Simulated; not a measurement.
# TiOs: what a guessed cell relaxes into, part 3 of 3

Where does this trial cell of TiOs go when cell and atoms are let free?

DFT PBE, scalar-relativistic, plane waves, PAW. The steps go on from the part before.

## Step 4: Coarse relaxation, continued

The last step of the unfinished run is taken as the new start.

input.yaml

```yaml
crystal:
  lattice:
    - [2.6575844253, 0.0, 0.0]
    - [-1.3287922126, 2.301535625, 0.0]
    - [0.0, 0.0, 25.580914]
  atoms:
    - { symbol: Ti, position: [0.6666666667, 0.3333333333, 0.3362877936] }
    - { symbol: Os, position: [1.0, 0.0, 0.2500868762] }
  periodic: [true, true, false]
basis:
  ecutwfc: 420
kpoints:
  mp_grid: { grid: [6, 6, 1] }
hamiltonian:
  xc: pbe
scf:
  occupations: { method: gaussian, width: 0.1 }
  lower_state_search: "off"
output:
  forces: true
  stress: true
  eigenvalues: true
relax:
  adjacent_minimum: "off"
  f_tol: 0.04
  max_steps: 70
  cell: { stress_2d_tol: 0.16 }
```

The run is started by

```
$ dft run input.yaml --threads 1 --pin off --max-ram 2560MiB --backend cpu --events-out ev --progress --plain --runs-dir out
```

The program printed (excerpt; [...] marks lines left out):

```text
[...]
relax step   6: F+E_penalty+E_count = -13882.45058707 eV  Δ(F+E_penalty+E_count) = -3.193e-4 eV  max|allowed force component| = 7.135e-4 eV/Å  Δτ_max = 0.0000 Å  P = +0.026 N/m  Ω = 179.300 Å³  fix = [c, alpha, beta]  reactions: c +0.000 N/m  stress off target by 2.61e-2 N/m on what of [...]
SCF converged after 8 iterations
Free energy (F): -13882.450587 eV
[...]
E sigma→0 (E₀):  -13882.435551 eV
[...]
  cell:  # Å, volume = 179.3001 Å³
    - [2.709080507097021, -2.9426839457365143e-11, 1.9858105697470582e-82]
    - [-1.354540253523026, 2.3461325400579627, -5.53469166045051e-82]
    - [2.10793327460671e-81, -5.566921700776262e-81, 28.21019650946101]
  atoms:
    - { symbol: Ti, position: [0.6666666666666665, 0.33333333333333337, 0.30451176905314864] }
    - { symbol: Os, position: [0.9999999999999997, -1.853002524196723e-17, 0.22721086516889796] }
```

Run time: 23 s. Hardware: 1 thread of Intel Xeon Platinum 8259CL at 2.50GHz (Skylake/Cascade Lake), shared host; peak memory 0.42 GiB.

## Step 5: Spin check on a coarse mesh

input.yaml

```yaml
crystal:
  lattice:
    - [2.7090805071, 0.0, 0.0]
    - [-1.3545402535, 2.3461325401, 0.0]
    - [0.0, 0.0, 28.2101965095]
  atoms:
    - { symbol: Ti, position: [0.6666666667, 0.3333333333, 0.3045117691], spin: 1.0 }
    - { symbol: Os, position: [1.0, 0.0, 0.2272108652], spin: 1.0 }
  periodic: [true, true, false]
basis:
  ecutwfc: 420
kpoints:
  mp_grid: { grid: [6, 6, 1] }
hamiltonian:
  xc: pbe
scf:
  occupations: { method: gaussian, width: 0.1 }
  lower_state_search: "off"
output:
  forces: true
  stress: true
  eigenvalues: true
  populations: true
magnetization:
  spin_polarized: true
```

The run is started by

```
$ dft run input.yaml --threads 1 --pin off --max-ram 2560MiB --backend cpu --events-out ev --progress --plain --runs-dir out
```

The program printed (excerpt; [...] marks lines left out):

```text
[...]
SCF converged after 25 iterations
Magnetization: 0.3436 μB (14.1718 up, 13.8282 down)
Absolute magnetization: 0.6660 μB (∫|ρ↑−ρ↓|, with the PAW one-centre terms)
Spin contamination: 0.1151 ħ² per cell (⟨S²⟩ above its minimum at these occupations)
Per-site moments (μB) at R_I (Å): [(0.28838065825988224, 1.1069850905051326), (-0.14226540766173087, 1.1069850905051326)]
Free energy (F): -13882.469113 eV
[...]
  P = ½ c Tr σ = -0.5584 N/m
--- Band table (eV; the first three rows and the last of 14) ---
  k-point 0 ↑: bands = ["-90.3626", "-61.4224", "-49.7788", "-49.3755", "-49.3755", "-37.7045", "-37.1656", "-37.1656", "-12.3975", "-9.5186", "-6.4288", "-6.3953", "-6.3953", "-5.2344", "-4.2792", "-4.2792", "-4.1380", "-2.9876", "-2.9876"]
[...]
--- Löwdin populations: 2 sites ---
  site symbol       q [e]    m [muB]
     0     Ti     11.8074     0.4709
     1     Os     15.9327    -0.1643
  spilling = 0.009281 (of n_electrons = 28.000000)
```

It took 15 s on 1 thread of Intel Xeon Platinum 8259CL at 2.50GHz (Skylake/Cascade Lake), shared host; peak memory 0.45 GiB.

Site by site:

```tsv
atom	moment in the atom's sphere (μB)	Löwdin electrons
Ti1	0.29	11.81
Os2	-0.14	15.93
```

The Löwdin counts miss 0.26 of the 28 electrons, which the atomic orbitals do not span, so they are no charges.

The same cell is solved with trial moments on Os and Ti. The largest site moment that stays is 0.29 μB and the cell's total 0.34 μB. The workflow keeps spin only above 0.25 μB on a site, so spin is kept from here on.

## Step 6: Relaxation on the finer mesh

The end of the coarse run is the new start.

input.yaml

```yaml
crystal:
  lattice:
    - [2.7090805071, 0.0, 0.0]
    - [-1.3545402535, 2.3461325401, 0.0]
    - [0.0, 0.0, 28.2101965095]
  atoms:
    - { symbol: Ti, position: [0.6666666667, 0.3333333333, 0.3045117691], spin: 0.32 }
    - { symbol: Os, position: [1.0, 0.0, 0.2272108652], spin: -0.16 }
  periodic: [true, true, false]
basis:
  ecutwfc: 420
kpoints:
  mp_grid: { grid: [24, 24, 1] }
hamiltonian:
  xc: pbe
scf:
  occupations: { method: gaussian, width: 0.1 }
output:
  forces: true
  stress: true
  eigenvalues: true
  populations: true
  write_density: true
  write_potential: true
  elf: true
  volumetric_format: npy
magnetization:
  spin_polarized: true
relax:
  adjacent_minimum: "off"
  f_tol: 0.01
  max_steps: 80
  cell: { stress_2d_tol: 0.02 }
```

The run is started by

```
$ dft run input.yaml --threads 1 --pin off --max-ram 2560MiB --backend cpu --events-out ev --progress --plain --runs-dir out
```

The program printed (excerpt; [...] marks lines left out):

```text
Warning: RAYON_NUM_THREADS=1 ignored (pool sized by the plan → 1); use --threads N
[...]
[... 4 set-up lines as earlier in the session ...]
[...]
Crystal: 2 atoms, lattice volume = 179.300 Å³
Basis set: ecut = 420 eV, 3545 PW (Γ), exchange–correlation on 40×40×384 points (8 copies of the dense FFT grid, shifted against one another)
[...]
WARN: The output density's exchange-correlation potential varies sharply where the density is thin. Do not read a vacuum level from v_tot or v_xc, or from such a field of the output density. On a cell that repeats whose density bears no net charge and no dipole along the vacuum's axis use [...]
  cell:  # Å, volume = 178.3219 Å³
    - [2.701680125130258, -2.8788623007871995e-11, -5.854621478574078e-82]
    - [-1.350840062540197, 2.3397236212767187, 9.223771397105044e-83]
    - [-6.096534302515169e-81, -2.4107576986793456e-81, 28.2101965095]
  atoms:
    - { symbol: Ti, position: [0.6666666666666664, 0.33333333333333326, 0.30497636801401695] }
    - { symbol: Os, position: [0.9999999999999998, -2.0673820207620007e-19, 0.226746266285983] }
--- Löwdin populations: 2 sites ---
  site symbol       q [e]    m [muB]
     0     Ti     11.8053     0.6436
     1     Os     15.9277    -0.0785
  spilling = 0.009536 (of n_electrons = 28.000000)
```

Run time: 5.9 min. Hardware: 1 thread of Intel Xeon Platinum 8259CL at 2.50GHz (Skylake/Cascade Lake), shared host; peak memory 0.73 GiB.

Relaxation path:

```tsv
step	energy from step 1 (eV/cell)	largest force component (eV/Å)	area (Å²)
1	0.0000	0.1157	6.356
2	-0.0013	0.0205	6.345
3	-0.0016	0.0000	6.310
4	-0.0017	0.0005	6.321
5	-0.0016	0.0006	6.321
```

Step 1 is the start. The plane-wave basis is chosen anew at step 5, where the geometry repeats and the energy can jump.

```tsv
	before	after
a (Å)	2.709	2.702
b (Å)	2.709	2.702
γ (°)	120.0	120.0
area (Å²/atom)	3.18	3.16
thickness between outermost nuclei (Å)	2.18	2.21
shortest distance (Å)	2.684	2.702
layer group	p3m1 (No. 69)	p3m1 (No. 69)
```

Per atom:

```tsv
atom	moment in the atom's sphere (μB)	Löwdin electrons
Ti1	0.42	11.81
Os2	-0.07	15.93
```

The Löwdin counts miss 0.27 of the 28 electrons, which the atomic orbitals do not span, so they are no charges.

Density in a lattice plane of the grid's cell (edges 2.70 and 28.21 Å, at 0.333 of the third edge), which holds Ti.

Ten even steps from '0' (0.00 e/Å³) to '9' (9.58 e/Å³):
```
000000
000000
000000
000000
000000
000000
000000
000000
000000
000000
000000
000000
000000
000595
000000
000000
000000
000000
000000
000000
```
Columns run along the first of these edges and rows up along the second, over one cell in 6 and 20 even steps from the bottom left corner. Atoms in the plane (fractional): Ti at (0.67, 0.30).

ELF in the same plane.

Values, 12 rows by 6 columns:
```
0.00 0.00 0.00 0.00 0.00 0.00
0.00 0.00 0.00 0.00 0.00 0.00
0.00 0.00 0.00 0.00 0.00 0.00
0.00 0.00 0.00 0.00 0.00 0.00
0.00 0.00 0.00 0.00 0.00 0.00
0.00 0.00 0.00 0.00 0.00 0.00
0.05 0.05 0.05 0.04 0.03 0.04
0.14 0.40 0.15 0.26 0.48 0.26
0.30 0.29 0.29 0.36 0.38 0.36
0.15 0.14 0.15 0.18 0.19 0.18
0.00 0.00 0.00 0.00 0.00 0.00
0.00 0.00 0.00 0.00 0.00 0.00
```
Columns run along the first of these edges and rows up along the second, over one cell in 6 and 12 even steps from the bottom left corner. Atoms in the plane (fractional): Ti at (0.67, 0.30).

Both are smooth fields of the valence electrons: close to the nuclei they are not physical.

Spin density (up less down) in a lattice plane of the grid's cell (edges 2.70 and 28.21 Å, at 0.333 of the third edge), which holds Ti.

Ten even steps from ' ' (-0.01 e/Å³) to '@' (0.32 e/Å³):
```
            
            
            
            
            
            
            
            
            
            
            
            
............
..  ..++@@++
            
            
            
            
            
            
```
Columns run along the first of these edges and rows up along the second, over one cell in 6 and 20 even steps from the bottom left corner. Atoms in the plane (fractional): Ti at (0.67, 0.30).

Maxima of ELF outside the ion cores: 0.73 outside the outer layer, 1.8 Å from Ti; 0.54 beside Os, off the lines to its neighbours, 1.4 Å from Os; 0.45 between the atoms, 1.6 Å from Os.

## Step 7: A further run, with the input changed

input.yaml

```yaml
crystal:
  lattice:
    - [2.7016801251, 0.0, 0.0]
    - [-1.3508400625, 2.3397236213, 0.0]
    - [0.0, 0.0, 28.2101965095]
  atoms:
    - { symbol: Ti, position: [0.6666666667, 0.3333333333, 0.304976368], spin: 0.32 }
    - { symbol: Os, position: [1.0, 0.0, 0.2267462663], spin: -0.16 }
  periodic: [true, true, false]
basis:
  ecutwfc: 420
kpoints:
  mp_grid: { grid: [24, 24, 1] }
hamiltonian:
  xc: pbe
scf:
  occupations: { method: gaussian, width: 0.1 }
  convergence: { dr2_threshold: 0.0001 }
output:
  forces: true
  eigenvalues: true
  stress: true
magnetization:
  spin_polarized: true
```

The run is started by

```
$ dft run input.yaml --threads 1 --pin off --max-ram 2560MiB --backend cpu --events-out ev --progress --plain --runs-dir out
```

The program printed (excerpt; [...] marks lines left out):

```text
Warning: scf.convergence.dr2_threshold = 1e-4 eV is looser than this run's default, which is 1e-7 eV or tighter. The error in the forces grows as the threshold's square root, so leave the key out unless less accurate forces are enough
Warning: output.stress: scf.convergence.dr2_threshold = 1e-4 eV is looser than the 2e-10 eV advised for a printed stress (1e-10 eV for each atom of the cell: 2). What an SCF threshold leaves in a stress goes as its square root, and in the free energy as the threshold itself, and one [...]
Warning: RAYON_NUM_THREADS=1 ignored (pool sized by the plan → 1); use --threads N
[...]
[... 1 set-up line as earlier in the session ...]
[...]
Free energy (F): -13882.386617 eV
[...]
E sigma→0 (E₀):  -13882.377249 eV
Entropy (-TS):   -0.018735 eV (-9.368 meV/atom)
Fermi energy:    -4.667726 eV
[...]
--- Forces (eV/Å), atoms counted from 1 ---
  atom   1  Ti     0.00000000     0.00000000     0.00127977
  atom   2  Os    -0.00000000     0.00000000    -0.00112549
[...]
--- 2D stress c σ (N/m, compression-positive) ---
       -0.002280       0.000000       0.000000
        0.000000      -0.002280       0.000000
        0.000000       0.000000       0.000000
  P = ½ c Tr σ = -0.0023 N/m
--- Band table (eV; the first three rows and the last of 122) ---
  k-point 0 ↑: bands = ["-90.4461", "-61.4560", "-49.8468", "-49.4673", "-49.4673", "-37.7427", "-37.1826", "-37.1826", "-12.5282", "-9.5805", "-6.5208", "-6.5110", "-6.5110", "-5.2834", "-4.2735", "-4.2735", "-4.2528", "-3.0626", "-3.0626"]
[...]
```

Wall time 57 s (1 thread of Intel Xeon Platinum 8259CL at 2.50GHz (Skylake/Cascade Lake), shared host); peak memory 0.7 GiB.

## Step 8: Can this result be trusted?

The run converged and reported no error, with warnings (force scf threshold loose, stress scf threshold loose). Its log warns: «scf.convergence.dr2_threshold = 1e-4 eV is looser than this run's default, which is 1e-7 eV or tighter. The error in the forces grows as the threshold's square root ...»

The threshold asked is loose, but the program put off the close and ended at dr2 = 3.9e-7, so little accuracy was lost here.

The way back: delete scf.convergence.dr2_threshold (the default then holds).

```tsv
run	ending	energy change	gap (eV)	abs. moment (μB)	force (eV/Å)	cycles	time
step 6	converged	0	0.00	0.77	0.00	-	5.9 min
altered	converged	0.0 meV/atom	0.00	0.77	0.00	11	57 s
```

Same state: the changed convergence setting leaves the energy within 0.5 meV/atom.

## Step 9: Results

The summary covers parts 1 to 3. Changes of volume or cell count from the first structure of part 1.

```
                              quantity                                 value
symmetry at the end (tolerance 0.05 Å)             layer group p3m1 (No. 69)
                          relaxed cell  a = 2.702 Å, b = 2.702 Å, γ = 120.0°
                                  area                          3.16 Å²/atom
    thickness between outermost nuclei                                2.21 Å
              energy over the elements                         +0.92 eV/atom
                       gap on the mesh                          none (metal)
                          total moment                          0.61 μB/cell
```

**Reading.** The layer group p3m1 (No. 69) is kept, and the area per atom shrinks by 61.6 % from the first guess. With a positive formation energy it can't be a ground state. No finished test with a distortion of lower symmetry is shown, so the end may be a saddle point. These runs have no spin-orbit coupling; with Os it would split and shift bands. Other magnetic orders were not searched.
